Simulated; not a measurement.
# BeMo3: one candidate structure, part 4 of 4

Where does BeMo3 go from the start given, Li3N type (P6/mmm, No. 191)?

DFT PBE, scalar-relativistic, plane waves, PAW. Earlier steps stand in the parts before.

## (8) Relaxing cell and atoms (the lower structure)

Contents of input.yaml:

```yaml
crystal:
  lattice:
    - [4.3628622139, 0.0, 0.0]
    - [0.0, 4.3220751759, 0.0]
    - [0.0, 0.0, 6.1431864753]
  atoms:
    - { symbol: Be, position: [0.75, 0.5, 0.8886356003] }
    - { symbol: Be, position: [0.25, 0.5, 0.1113643997] }
    - { symbol: Mo, position: [0.75, 0.0, 0.6346743631] }
    - { symbol: Mo, position: [0.25, 0.0, 0.3653256369] }
    - { symbol: Mo, position: [0.25, 0.0, 0.8694843561] }
    - { symbol: Mo, position: [0.75, 0.5, 0.3710375607] }
    - { symbol: Mo, position: [0.75, 0.0, 0.1305156439] }
    - { symbol: Mo, position: [0.25, 0.5, 0.6289624393] }
basis:
  ecutwfc: 420
kpoints:
  mp_grid: { grid: [10, 10, 6] }
hamiltonian:
  xc: pbe
scf:
  occupations: { method: gaussian, width: 0.1 }
output:
  forces: true
  stress: true
  eigenvalues: true
relax:
  adjacent_minimum: "off"
  f_tol: 0.01
  max_steps: 80
  cell: { stress_tol: 0.05 }
```

Started as:

```console
> dft run input.yaml --threads 1 --pin off --max-ram 2560MiB --backend cpu --events-out ev --progress --plain --runs-dir out
```

Output:

```text
Warning: RAYON_NUM_THREADS=1 ignored (pool sized by the plan → 1); use --threads N
Engine: dft, x86_64-unknown-linux-gnu
Pseudopotentials: kind: paw
Pseudopotential: Be, paw, valence charge 2, recommended cutoff 420 eV (normal), Be.paw
Pseudopotential: Mo, paw, valence charge 14, recommended cutoff 420 eV (normal), Mo.paw
Functional definition: PBE
  parameter kappa = 0.804
  parameter beta = 0.06672455060314922
  exchange = pbe_x(kappa = kappa, mu = beta*pi^2/3)
  correlation = pbe_c(beta = beta)
Crystal: 8 atoms, lattice volume = 115.840 Å³
Basis set: ecut = 420 eV, 2265 PW (Γ), exchange–correlation on 60×60×90 points (8 copies of the dense FFT grid, shifted against one another)
Bands: 53, of which v1, the nominal top of the filled ones, is band 44 counted from 1 (43 counted from 0)
Symmetry: 8 space group operations
Space group: Pmma (ITA 51), of the structure as read, at distance tolerance 4.9e-5 Å
k-points: 144 of 600
Non-local potential: Be, projectors of the file, l = 0: 2, l = 1: 2, l = 2: 1
Non-local potential: Mo, projectors of the file, l = 0: 3, l = 1: 2, l = 2: 2, l = 3: 1
PAW form: soft (Blöchl's): semilocal exchange-correlation on the pseudo side does not see the compensation charge
PAW one-centre angular grid: Be, 110 points (default); XC on 64 Gauss nodes
PAW one-centre angular grid: Mo, 590 points (default); XC on 64 Gauss nodes
Initial density: superposition of atomic densities (neutral atoms: chi_scale 0, normalization atom), corrected by the library's trained network
Initial wavefunctions: pseudopotential atomic-orbital guess
Functional: x = pbe(κ = 0.804, μ = 0.2195149727645171), c = pbe(β = 0.06672455060314922)
SCF iter   1: F=—  HF=-29920.338250 eV  |F-HF|=—  |Δ(HF+E_count)|=         —  Δρ=5.83e-3  dr2=4.55e-2  ethr=1.77e-3  ⟨swp⟩=5.7  Hψ=26596  notcnv=0
preconditioner: auto → Kerker (q_TF=auto, 2.606 Å⁻¹)  [metal: Δε(μ)=0.003 eV  Ē_g=4.252 eV  σ=0.100 eV  W_gap=0.02  n_scr=36 (ndim 8)  ℏωp=21.8 eV  f_vac=0.000  D(μ)=5.76/eV (n_scr^D=48)]
SCF iter   2: F=—  HF=-29920.333564 eV  |F-HF|=—  |Δ(HF+E_count)|=   4.69e-3  Δρ=3.12e-3  dr2=1.24e-2  ethr=5.17e-5  ⟨swp⟩=1.1  Hψ=8819  notcnv=0  defer=2
SCF iter   3: F=—  HF=-29920.331666 eV  |F-HF|=—  |Δ(HF+E_count)|=   1.90e-3  Δρ=4.67e-4  dr2=2.17e-4  ethr=1.41e-5  ⟨swp⟩=2.0  Hψ=10012  notcnv=0  defer=2
SCF iter   4: F=—  HF=-29920.331647 eV  |F-HF|=—  |Δ(HF+E_count)|=   1.91e-5  Δρ=1.40e-4  dr2=2.61e-5  ethr=2.47e-7  ⟨swp⟩=2.3  Hψ=10703  notcnv=0  defer=2
SCF iter   5: F=—  HF=-29920.331552 eV  |F-HF|=—  |Δ(HF+E_count)|=   9.54e-5  Δρ=2.49e-5  dr2=7.86e-7  ethr=2.96e-8  ⟨swp⟩=2.0  Hψ=9997  notcnv=0  defer=2
SCF iter   6: F=-29920.331552 eV  HF=-29920.331552 eV  |F-HF|=1.41e-8  |Δ(HF+E_count)|=   1.13e-7  Δρ=4.88e-6  dr2=2.98e-8  ethr=1.14e-10  ⟨swp⟩=9.0  Hψ=29404  notcnv=0
SCF 1 converged in 6 iterations: F = -29920.331552 eV  dr2 = 2.98e-8
relax step   1: F+E_penalty+E_count = -29920.33155163 eV  Δ(F+E_penalty+E_count) = +0.000e0 eV  max|allowed force component| = 1.032e-1 eV/Å  Δτ_max = 0.0000 Å  P = +0.082 GPa  Ω = 115.840 Å³  (6 SCF iters, dr2 threshold 1.00e-7 eV, accepted)
Crystal: 8 atoms, lattice volume = 116.037 Å³
Initial density: handed on by an earlier stage of this run
Initial wavefunctions: those handed on with the density
iter 1 solved again at ethr=2.98e-6 eV; its pass at ethr=3.10e-3 eV (dr2=2.62e-3 eV) is discarded
SCF iter   1: F=—  HF=-29920.333184 eV  |F-HF|=—  |Δ(HF+E_count)|=         —  Δρ=1.38e-3  dr2=2.67e-3  ethr=2.98e-6  ⟨swp⟩=2.6  Hψ=30728  notcnv=0
preconditioner: auto → Kerker (q_TF=auto, 2.605 Å⁻¹)  [metal: Δε(μ)=0.002 eV  Ē_g=4.239 eV  σ=0.100 eV  W_gap=0.01  n_scr=36 (ndim 8)  ℏωp=21.8 eV  f_vac=0.000  D(μ)=5.80/eV (n_scr^D=48)]
SCF iter   2: F=—  HF=-29920.333034 eV  |F-HF|=—  |Δ(HF+E_count)|=   1.50e-4  Δρ=7.58e-4  dr2=7.20e-4  ethr=2.98e-6  ⟨swp⟩=1.0  Hψ=7634  notcnv=0
SCF iter   3: F=—  HF=-29920.332976 eV  |F-HF|=—  |Δ(HF+E_count)|=   5.79e-5  Δρ=1.03e-4  dr2=1.64e-5  ethr=8.18e-7  ⟨swp⟩=1.7  Hψ=8009  notcnv=0
SCF iter   4: F=—  HF=-29920.332883 eV  |F-HF|=—  |Δ(HF+E_count)|=   9.32e-5  Δρ=2.12e-5  dr2=6.88e-7  ethr=1.87e-8  ⟨swp⟩=2.1  Hψ=10202  notcnv=0
iter 5 did not close the SCF: its close was put off for the readings that it lacked (scf_convergence_deferred on its scf_iter line)
SCF iter   5: F=-29920.332883 eV  HF=-29920.332883 eV  |F-HF|=7.43e-9  |Δ(HF+E_count)|=   1.76e-7  Δρ=4.11e-6  dr2=1.90e-8  ethr=7.82e-10  ⟨swp⟩=2.0  Hψ=10534  notcnv=0
SCF iter   6: F=-29920.332883 eV  HF=-29920.332883 eV  |F-HF|=6.66e-10  |Δ(HF+E_count)|=   2.33e-9  Δρ=9.31e-7  dr2=1.12e-9  ethr=2.15e-11  ⟨swp⟩=1.6  Hψ=21328  notcnv=0
SCF 2 converged in 6 iterations: F = -29920.332883 eV  dr2 = 1.12e-9
relax step   2: F+E_penalty+E_count = -29920.33288261 eV  Δ(F+E_penalty+E_count) = -1.331e-3 eV  max|allowed force component| = 3.794e-2 eV/Å  Δτ_max = 0.0087 Å  P = -0.294 GPa  Ω = 116.037 Å³  energy of the carried Pulay correction = -5.413e-5 eV  (6 SCF iters, dr2 threshold 6.65e-7 eV, accepted)
Crystal: 8 atoms, lattice volume = 115.804 Å³
iter 1 solved again at ethr=2.53e-7 eV; its pass at ethr=3.10e-3 eV (dr2=2.23e-4 eV) is discarded
SCF iter   1: F=—  HF=-29920.333317 eV  |F-HF|=—  |Δ(HF+E_count)|=         —  Δρ=3.53e-4  dr2=2.04e-4  ethr=2.53e-7  ⟨swp⟩=2.0  Hψ=31756  notcnv=0
preconditioner: auto → Kerker (q_TF=auto, 2.606 Å⁻¹)  [metal: Δε(μ)=0.004 eV  Ē_g=4.247 eV  σ=0.100 eV  W_gap=0.02  n_scr=36 (ndim 8)  ℏωp=21.8 eV  f_vac=0.000  D(μ)=5.83/eV (n_scr^D=48)]
SCF iter   2: F=—  HF=-29920.333205 eV  |F-HF|=—  |Δ(HF+E_count)|=   1.12e-4  Δρ=2.04e-4  dr2=6.70e-5  ethr=2.32e-7  ⟨swp⟩=1.0  Hψ=7636  notcnv=0
SCF iter   3: F=—  HF=-29920.333195 eV  |F-HF|=—  |Δ(HF+E_count)|=   1.00e-5  Δρ=2.45e-5  dr2=1.97e-6  ethr=7.61e-8  ⟨swp⟩=2.0  Hψ=10308  notcnv=0
iter 4 did not close the SCF: its close was put off for the readings that it lacked (scf_convergence_deferred on its scf_iter line)
SCF iter   4: F=-29920.333195 eV  HF=-29920.333195 eV  |F-HF|=3.47e-8  |Δ(HF+E_count)|=   3.95e-7  Δρ=8.01e-6  dr2=6.01e-8  ethr=2.24e-9  ⟨swp⟩=2.0  Hψ=10477  notcnv=0
iter 5 did not close the SCF: its close was put off for the readings that it lacked (scf_convergence_deferred on its scf_iter line)
SCF iter   5: F=-29920.333195 eV  HF=-29920.333195 eV  |F-HF|=1.06e-9  |Δ(HF+E_count)|=   1.14e-8  Δρ=1.47e-6  dr2=2.09e-9  ethr=6.83e-11  ⟨swp⟩=2.0  Hψ=10523  notcnv=0
SCF iter   6: F=-29920.333195 eV  HF=-29920.333195 eV  |F-HF|=2.55e-11  |Δ(HF+E_count)|=  4.40e-10  Δρ=3.00e-7  dr2=7.98e-11  ethr=2.37e-12  ⟨swp⟩=1.1  Hψ=21478  notcnv=0
SCF 3 converged in 6 iterations: F = -29920.333195 eV  dr2 = 7.98e-11
relax step   3: F+E_penalty+E_count = -29920.33319456 eV  Δ(F+E_penalty+E_count) = -3.119e-4 eV  max|allowed force component| = 8.884e-3 eV/Å  Δτ_max = 0.0025 Å  P = +0.100 GPa  Ω = 115.804 Å³  energy of the carried Pulay correction = +9.703e-6 eV  (6 SCF iters, dr2 threshold 2.80e-7 eV, accepted)
Crystal: 8 atoms, lattice volume = 115.864 Å³
iter 1 solved again at ethr=4.00e-8 eV; its pass at ethr=3.10e-3 eV (dr2=3.52e-5 eV) is discarded
SCF iter   1: F=—  HF=-29920.333303 eV  |F-HF|=—  |Δ(HF+E_count)|=         —  Δρ=1.17e-4  dr2=3.40e-5  ethr=4.00e-8  ⟨swp⟩=2.0  Hψ=31739  notcnv=0
preconditioner: auto → Kerker (q_TF=auto, 2.606 Å⁻¹)  [metal: Δε(μ)=0.001 eV  Ē_g=4.245 eV  σ=0.100 eV  W_gap=0.00  n_scr=36 (ndim 8)  ℏωp=21.8 eV  f_vac=0.000  D(μ)=5.82/eV (n_scr^D=48)]
SCF iter   2: F=—  HF=-29920.333208 eV  |F-HF|=—  |Δ(HF+E_count)|=   9.48e-5  Δρ=6.26e-5  dr2=9.48e-6  ethr=3.87e-8  ⟨swp⟩=1.0  Hψ=7633  notcnv=0
SCF iter   3: F=—  HF=-29920.333207 eV  |F-HF|=—  |Δ(HF+E_count)|=   1.06e-6  Δρ=8.90e-6  dr2=2.84e-7  ethr=1.08e-8  ⟨swp⟩=1.9  Hψ=8664  notcnv=0
iter 4 did not close the SCF: its close was put off for the readings that it lacked (scf_convergence_deferred on its scf_iter line)
SCF iter   4: F=-29920.333207 eV  HF=-29920.333207 eV  |F-HF|=4.84e-9  |Δ(HF+E_count)|=   6.52e-8  Δρ=2.12e-6  dr2=7.09e-9  ethr=3.23e-10  ⟨swp⟩=2.0  Hψ=10214  notcnv=0
iter 5 did not close the SCF: its close was put off for the readings that it lacked (scf_convergence_deferred on its scf_iter line)
SCF iter   5: F=-29920.333207 eV  HF=-29920.333207 eV  |F-HF|=5.09e-11  |Δ(HF+E_count)|=   1.71e-9  Δρ=4.23e-7  dr2=1.60e-10  ethr=8.06e-12  ⟨swp⟩=2.0  Hψ=10560  notcnv=0
SCF iter   6: F=-29920.333207 eV  HF=-29920.333207 eV  |F-HF|=1.46e-11  |Δ(HF+E_count)|=    0.00e0  Δρ=8.57e-8  dr2=9.21e-12  ethr=1.00e-12  ⟨swp⟩=1.0  Hψ=15868  notcnv=0
SCF 4 converged in 6 iterations: F = -29920.333207 eV  dr2 = 9.21e-12
relax step   4: F+E_penalty+E_count = -29920.33320669 eV  Δ(F+E_penalty+E_count) = -1.213e-5 eV  max|allowed force component| = 1.935e-3 eV/Å  Δτ_max = 0.0006 Å  P = -0.002 GPa  Ω = 115.864 Å³  energy of the carried Pulay correction = -6.627e-6 eV  (6 SCF iters, dr2 threshold 3.76e-8 eV, accepted)
Initial wavefunctions: pseudopotential atomic-orbital guess (no wavefunctions were taken with the density)
iter 1 solved again at ethr=2.80e-7 eV; its pass at ethr=3.10e-3 eV (dr2=2.46e-4 eV) is discarded
SCF iter   1: F=—  HF=-29920.333297 eV  |F-HF|=—  |Δ(HF+E_count)|=         —  Δρ=3.25e-5  dr2=2.78e-8  ethr=2.80e-7  ⟨swp⟩=3.0  Hψ=43984  notcnv=0
eigensolver tolerance schedule: the retry pair's looser diagonalisation over-reported the residual by 8853.01 of it (diagonalisation noise at 3.96 of the residual, at the tolerance the schedule requests for it); recorded, not acted on — ethr = c·dr2/N_el stays at c = 1.0e-1
SCF iter   2: F=—  HF=-29920.333206 eV  |F-HF|=—  |Δ(HF+E_count)|=   9.07e-5  Δρ=1.65e-5  dr2=7.04e-9  ethr=3.16e-11  ⟨swp⟩=2.7  Hψ=15188  notcnv=0
SCF iter   3: F=—  HF=-29920.333207 eV  |F-HF|=—  |Δ(HF+E_count)|=   5.86e-7  Δρ=6.83e-7  dr2=8.68e-11  ethr=8.00e-12  ⟨swp⟩=1.0  Hψ=7632  notcnv=0
iter 4 did not close the SCF: its close was put off for the readings that it lacked (scf_convergence_deferred on its scf_iter line)
SCF iter   4: F=-29920.333207 eV  HF=-29920.333207 eV  |F-HF|=1.09e-11  |Δ(HF+E_count)|=  8.00e-10  Δρ=1.50e-7  dr2=1.22e-11  ethr=1.00e-12  ⟨swp⟩=1.0  Hψ=7632  notcnv=0
iter 5 did not close the SCF: its close was put off for the readings that it lacked (scf_convergence_deferred on its scf_iter line)
SCF iter   5: F=-29920.333207 eV  HF=-29920.333207 eV  |F-HF|=7.28e-12  |Δ(HF+E_count)|=    0.00e0  Δρ=3.79e-8  dr2=8.87e-13  ethr=1.00e-12  ⟨swp⟩=1.0  Hψ=7632  notcnv=0
iter 6 did not close the SCF: its close was put off for the readings that it lacked (scf_convergence_deferred on its scf_iter line)
SCF iter   6: F=-29920.333207 eV  HF=-29920.333207 eV  |F-HF|=3.64e-12  |Δ(HF+E_count)|=  3.64e-12  Δρ=1.22e-8  dr2=1.09e-13  ethr=1.00e-12  ⟨swp⟩=1.0  Hψ=7632  notcnv=0
iter 7 did not close the SCF: its close was put off for the readings that it lacked (scf_convergence_deferred on its scf_iter line)
SCF iter   7: F=-29920.333207 eV  HF=-29920.333207 eV  |F-HF|=3.64e-12  |Δ(HF+E_count)|=    0.00e0  Δρ=2.20e-9  dr2=4.64e-15  ethr=1.00e-12  ⟨swp⟩=1.0  Hψ=7632  notcnv=0
SCF iter   8: F=-29920.333207 eV  HF=-29920.333207 eV  |F-HF|=0.00e0  |Δ(HF+E_count)|=  3.64e-12  Δρ=3.74e-10  dr2=7.25e-17  ethr=1.00e-12  ⟨swp⟩=1.2  Hψ=16135  notcnv=0
SCF 5 converged in 8 iterations: F = -29920.333207 eV  dr2 = 7.25e-17
relax step   5: F+E_penalty+E_count = -29920.33320680 eV  Δ(F+E_penalty+E_count) = -1.098e-7 eV  max|allowed force component| = 1.938e-3 eV/Å  Δτ_max = 0.0000 Å  P = -0.002 GPa  Ω = 115.864 Å³  stress off target by 6.53e-3 GPa  SCF on the basis re-selected at this cell (its energy is not comparable with the rows above)  (8 SCF iters)
basis re-selected at this cell: Δ(F+E_penalty+E_count) = -1.098e-7 eV, ΔP = +0.000 GPa vs the last step (what re-selecting the basis moved, of the pressure what is left beyond the Pulay correction that the steps carried, after the strain that the cell walked since its last selection, with what the two solves' SCF thresholds leave and, on support functions, any second-order correction that the steps lacked; it is no measure of the basis error at this ecutwfc). This SCF's stress stands 6.53e-3 GPa from its target on what of the cell is left free (relax.cell.stress_tol is 5.00e-2 GPa) and its largest allowed force component is 1.94e-3 eV/Å (relax.f_tol is 1.00e-2 eV/Å): within both
SCF converged after 8 iterations
Free energy (F): -29920.333207 eV
Harris-Foulkes:  -29920.333207 eV  (|F-HF|=0.00e0)
Internal energy: -29920.304105 eV  (E = F + TS)
E sigma→0 (E₀):  -29920.318656 eV
Entropy (-TS):   -0.029101 eV (-3.638 meV/atom)
Fermi energy:    17.734978 eV
--- Per-component energies (eV) ---
  E_band       = -526.664404
  E_kinetic    = 2685.361342
  E_local      = -6271.207882  (includes V_loc(G=0)·N_el)
  E_nonlocal   = 867.548389
  E_hartree    = 2236.522150
  E_xc         = -1138.806931
  E_vxc        = -1413.534338  (∫ρ·V_xc dr)
  E_paw        = -19327.538858  (= ΣΔE_a)
  E_vpaw       = -867.876480  (= ΣTr[D̂ρ^β])
  E_aug_tail   = 0.000266  (compensation charges beyond the density's cutoff)
  E_ewald      = -8972.182581
  E_smearing   = -0.029101  (= −TS)
  E_closure    = -0.000000  (closes the sum)
  Σ components = -29920.333207   (vs F -29920.333207, Δ=0.00e0)
--- Forces (eV/Å), atoms counted from 1 ---
  atom   1  Be    -0.00000000    -0.00000000     0.00193806
  atom   2  Be     0.00000000     0.00000000    -0.00193806
  atom   3  Mo     0.00000000     0.00000000    -0.00112265
  atom   4  Mo    -0.00000000    -0.00000000     0.00112265
  atom   5  Mo    -0.00000000    -0.00000000     0.00032609
  atom   6  Mo    -0.00000000     0.00000000     0.00016226
  atom   7  Mo     0.00000000     0.00000000    -0.00032609
  atom   8  Mo     0.00000000    -0.00000000    -0.00016226
  max |Σ_I F_I| component: 2.17e-19 eV/Å
--- Stress (GPa, compression-positive) ---
        0.005688       0.000000       0.000000
        0.000000      -0.006532      -0.000000
        0.000000      -0.000000      -0.005319
  P = ⅓ Tr σ = -0.0021 GPa (-0.021 kbar)
--- Band table (eV; the first three rows and the last of 144) ---
  k-point 0: bands = ["-43.1828", "-42.9946", "-42.9166", "-42.8915", "-42.8342", "-42.6984", "-17.9114", "-17.7659", "-17.4364", "-17.3932", "-17.3141", "-17.2411", "-17.2121", "-17.1735", "-17.0661", "-17.0493", "-16.9675", "-16.9203", "-16.9180", "-16.5597", "-16.4947", "-16.4941", "-16.4776", "-16.3939", "10.2820", "12.5710", "12.9074", "13.1487", "13.2629", "14.1353", "14.5581", "14.5968", "15.1811", "15.3652", "15.5981", "15.6576", "15.6815", "15.8777", "15.9340", "15.9904", "16.9815", "17.0730", "17.1488", "18.1362", "18.1966", "18.7904", "18.8317", "19.8052", "19.8620", "20.2537", "20.3647", "20.4574", "20.8108"]
  k-point 1: bands = ["-43.1752", "-43.0177", "-42.9075", "-42.8876", "-42.8278", "-42.7022", "-17.8876", "-17.7574", "-17.4512", "-17.4114", "-17.4062", "-17.2748", "-17.1355", "-17.1333", "-17.0757", "-17.0338", "-16.9727", "-16.9151", "-16.8612", "-16.5599", "-16.5262", "-16.5016", "-16.4704", "-16.4170", "10.4169", "12.6748", "12.9248", "13.0732", "13.3083", "13.8205", "14.5414", "14.5806", "15.3680", "15.4638", "15.5590", "15.5841", "15.6132", "15.7303", "15.8134", "15.9566", "17.1039", "17.2125", "17.5372", "17.8486", "18.1208", "18.3576", "19.3031", "19.6729", "19.9953", "20.0506", "20.1089", "20.4961", "20.7540"]
  k-point 2: bands = ["-43.1545", "-43.0592", "-42.9018", "-42.8798", "-42.8115", "-42.7113", "-17.8188", "-17.7378", "-17.5624", "-17.4827", "-17.4296", "-17.2797", "-17.1096", "-17.0819", "-17.0504", "-17.0165", "-16.9870", "-16.8768", "-16.7361", "-16.6113", "-16.5610", "-16.5092", "-16.4826", "-16.4619", "10.7978", "12.2530", "13.1337", "13.2458", "13.4145", "13.6669", "14.4601", "14.6283", "14.9701", "15.1647", "15.3032", "15.4884", "15.5083", "15.9174", "16.0503", "16.0797", "17.1507", "17.4047", "17.6125", "17.9190", "18.1149", "18.2463", "19.3499", "19.5732", "19.6970", "19.6999", "20.2528", "20.5467", "20.6520"]
  k-point 143: bands = ["-42.9736", "-42.9736", "-42.9575", "-42.9575", "-42.8310", "-42.8310", "-17.7605", "-17.7605", "-17.5927", "-17.5927", "-17.5341", "-17.5341", "-17.1437", "-17.1437", "-16.8877", "-16.8877", "-16.7957", "-16.7957", "-16.6552", "-16.6552", "-16.5284", "-16.5284", "-16.4899", "-16.4899", "12.5610", "12.5610", "13.4402", "13.4402", "13.7982", "13.7982", "14.6806", "14.6806", "15.2985", "15.2985", "15.3861", "15.3861", "16.2011", "16.2011", "16.2957", "16.2957", "16.5908", "16.5908", "17.2219", "17.2219", "17.9973", "17.9973", "18.7155", "18.7155", "19.4334", "19.4334", "19.4352", "19.4352", "20.5296"]
--- Relaxed structure (4 steps of the walk, 4 accepted, 1 SCFs on fresh bases) ---
  F+E_penalty+E_count = -29920.33320680 eV   max|allowed force component| = 1.938e-3 eV/Å   (the final SCF, on the basis selected at the relaxed cell)
  cell:  # Å, volume = 115.8638 Å³
    - [4.36204371430097, 6.894765031179334e-34, -6.032919402281916e-34]
    - [6.830308023476494e-34, 4.317023551621197, 2.1344712573364043e-35]
    - [-6.67443293740519e-34, 3.033833153365995e-35, 6.1528085051511345]
  atoms:
    - { symbol: Be, position: [0.75, 0.5, 0.8895630191259997] }
    - { symbol: Be, position: [0.25, 0.5, 0.11043698087400029] }
    - { symbol: Mo, position: [0.75, 1.269563237293793e-50, 0.6349538080829719] }
    - { symbol: Mo, position: [0.25, 2.3386691213306712e-51, 0.3650461919170282] }
    - { symbol: Mo, position: [0.25, 0.0, 0.8685416037576734] }
    - { symbol: Mo, position: [0.75, 0.5, 0.3696873358876842] }
    - { symbol: Mo, position: [0.75, 9.688772074084209e-51, 0.13145839624232653] }
    - { symbol: Mo, position: [0.25, 0.5, 0.6303126641123158] }
```

Run time: 2 min. Hardware: 1 thread of Intel Xeon 6975P-C (Granite Rapids), shared host; peak memory 0.86 GiB.

The steps of the relaxation:

| step | E - E(step 1) (eV/cell) | largest force component (eV/Å) | pressure (GPa) | volume (Å³) |
| --- | --- | --- | --- | --- |
| 1 | 0.0000 | 0.1032 | 0.08 | 115.84 |
| 2 | -0.0013 | 0.0379 | -0.29 | 116.04 |
| 3 | -0.0016 | 0.0089 | 0.10 | 115.80 |
| 4 | -0.0017 | 0.0019 | 0.00 | 115.86 |
| 5 | -0.0017 | 0.0019 | 0.00 | 115.86 |

Step 1 is the start. Step 5 repeats the geometry before it on a plane-wave basis chosen anew for that cell, so its energy need not be comparable with the rows above.

|  | before | after | change |
| --- | --- | --- | --- |
| a (Å) | 4.363 | 4.362 | 0.0 % |
| b (Å) | 4.322 | 4.317 | -0.1 % |
| c (Å) | 6.143 | 6.153 | +0.2 % |
| volume (Å³/atom) | 14.48 | 14.48 | 0.0 % |
| shortest distance (Å) | 2.575 | 2.570 | -0.2 % |
| space group (0.01 Å) | Pmma | Pmma | same |

Forces and stress were held to the start's 8 operations: a distortion of lower symmetry was not tested.

## (9) Ranking

The summary covers parts 1 to 4.

Formation energies count from the elements, computed with the same settings in runs not shown here.

Rows marked E are candidates relaxed earlier by the same steps.

```
candidate                                                             start  space group at the end  atoms  volume (Å³/atom)  energy above the lowest (meV/atom)  gap on the mesh (eV)  formation energy (eV/atom)
       E1  structure listed in a database for this formula (Pm-3n, No. 223)                   Pm-3n      8             14.17                                 0.0                  0.00                      +0.002
       E2                                Cu3Au (L1_2) type (Pm-3m, No. 221)                   Pm-3m      4             14.23                               164.5                  0.00                      +0.167
       A'                                                from a rattle test                    Pmma      8             14.48                               167.0                  0.00                      +0.169
        A                                       Li3N type (P6/mmm, No. 191)                  P6/mmm      4             16.71                              1170.1                  0.00                      +1.172
```

**Reading.** E1 (Pm-3n) is lowest, 165 meV/atom under E2. Other structures, not tried here, may lie lower. Its formation energy is near zero.
